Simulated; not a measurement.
# Rb under changes of volume

One of the cells (88.043 Å³/atom); the others are scaled copies at fixed shape and fractional positions:

```
CELL_PARAMETERS angstrom
-2.80250 2.80250 2.80250
2.80250 -2.80250 2.80250
2.80250 2.80250 -2.80250
ATOMIC_POSITIONS crystal
Rb 0.00000 0.00000 0.00000
```

* Program: an electronic-structure code
* Functional: r2SCAN
* Potentials or basis: all-electron LAPW, scalar-relativistic
* Basis error allowed: 0.001 eV/atom
* k mesh: 7 × 7 × 7
* Occupations: fermi-dirac, width 0.05 eV
* Spin: no spin polarisation

```tsv
volume (Å³/atom)	energy over the lowest point (meV/atom)	pressure (GPa)
82.761	14.83	0.5
84.522	10.33	0.4
86.283	6.76	0.3
88.043	4.01	0.2
89.804	?	?
91.565	0.69	0.1
93.326	0.00	0.0
```

Task: What does the run at 89.804 Å³/atom give?

Result: Energy over the lowest point 2.00 meV/atom; pressure 0.2 GPa.

Worked out: A Birch-Murnaghan fit of order 3 (a polynomial in V^(-2/3)) to the other rows has its minimum at 94.64 Å³/atom, just outside them, with B0 = V·E''(V) = 2.6 GPa and B' = 4.1. 

Energies are extrapolated to zero smearing.

Timing: 7 timed runs behind this (r2SCAN single point) took 1.7 to 1.9 s of wall time each (median 1.7 s), on one thread of Arm Neoverse V1. The hosts were shared, so the times are rough. The program was a development build.
